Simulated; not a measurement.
# Ti (Titanium): a relaxation

This session takes Ti (Titanium) and sets out to relax the bulk.

Computed with an electronic-structure code (DFT PBE+D3(BJ), scalar-relativistic, plane waves, PAW, unless a step's input says otherwise).

1 further run of the same task is left out (set aside as unsound or not needed).

## 1. The structure to begin with

Symmetry: P6_3/mmc, No. 194, hexagonal system. The conventional cell has a = 2.950 Å, b = 2.950 Å, c = 4.680 Å, α = 90.00°, β = 90.00°, γ = 120.00°. Ti (site symmetry -6m2) is surrounded by 12 Ti at 2.89 to 2.95 Å.

As a file:

```
Ti
1.0
     2.95000    0.00000    0.00000
    -1.47500    2.55477    0.00000
     0.00000    0.00000    4.68000
Ti
2
Direct
  0.33333 0.66667 0.25000
  0.66667 0.33333 0.75000
```

The structure comes from the Crystallography Open Database.

(A quick probe on a coarse mesh, which set the mesh and smearing, is not shown.)

## 3. The relaxation

File input.yaml:

```yaml
crystal:
  lattice:
    - [2.95, 0.0, 0.0]
    - [-1.475, 2.5547749412, 0.0]
    - [0.0, 0.0, 4.68]
  atoms:
    - { symbol: Ti, position: [0.3333333333, 0.6666666667, 0.25] }
    - { symbol: Ti, position: [0.6666666667, 0.3333333333, 0.75] }
basis:
  ecutwfc: 420
kpoints:
  mp_grid: { grid: [18, 18, 10] }
hamiltonian:
  xc: pbe
  dispersion: d3bj
scf:
  occupations: { method: gaussian, width: 0.1 }
output:
  forces: true
  stress: true
  eigenvalues: true
  write_density: true
  write_potential: true
  elf: true
  volumetric_format: npy
relax:
  adjacent_minimum: "off"
  f_tol: 0.005
  max_steps: 80
  cell: { stress_tol: 0.05 }
```

Launch:

```console
$ dft run input.yaml --threads 2 --pin off --max-ram 5120MiB --backend cpu --events-out ev --progress --plain --runs-dir out
```

What does the calculation give? Wanted: bulk: relaxed cell; bulk: volume.

**Answer**, as computed:

```
                  quantity                                                                       value
        bulk: relaxed cell  a = 2.886 Å, b = 2.886 Å, c = 4.574 Å, α = 90.00°, β = 90.00°, γ = 120.00°
bulk: space group (0.01 Å)                                                          P6_3/mmc (No. 194)
              bulk: volume                                                               16.50 Å³/atom
```

**Reading.** The bulk cell shrank by 6.4 % in volume on relaxing. That is more than thermal expansion of the reported cell explains. Against the measured lattice constant a of Ti, 2.9536 Å (298 K; “Impact of oxygen ordering on titanium lattice parameters”, 2024, arxiv:2402.07147), the calculated 2.886 Å is off by -2.3 %. 4 values of this kind are on record (2.9536 to 2.9646 Å); this one was drawn at random, colder ones first, those with a stated uncertainty first. Against the measured lattice constant c of Ti, 4.685 Å (298 K; “Impact of oxygen ordering on titanium lattice parameters”, 2024, arxiv:2402.07147), the calculated 4.574 Å is off by -2.4 %. 4 values of this kind are on record (4.685 to 4.7036 Å); this one was drawn at random, colder ones first, those with a stated uncertainty first. That is the cell relaxed with PBE+D3(BJ), without thermal expansion or zero-point motion.

**Sources of the measured values.**

“Impact of oxygen ordering on titanium lattice parameters”, 2024, arxiv:2402.07147 reports, for a bulk crystal of Ti at 298 K: lattice constant a 2.9536 ± 0.0001 Å; lattice constant c 4.685 ± 0.0001 Å.

Wall-clock times: PBE+D3(BJ) single point (2 atoms), 0.53 s; PBE+D3(BJ) cell relaxation (2 atoms), 18 s; PBE+D3(BJ) relaxation (12 atoms), 71 s. They ran on 2 threads of Arm Neoverse V2. The times give a sense of scale, and aren't a controlled comparison. The hosts were shared, and the program was a development build.
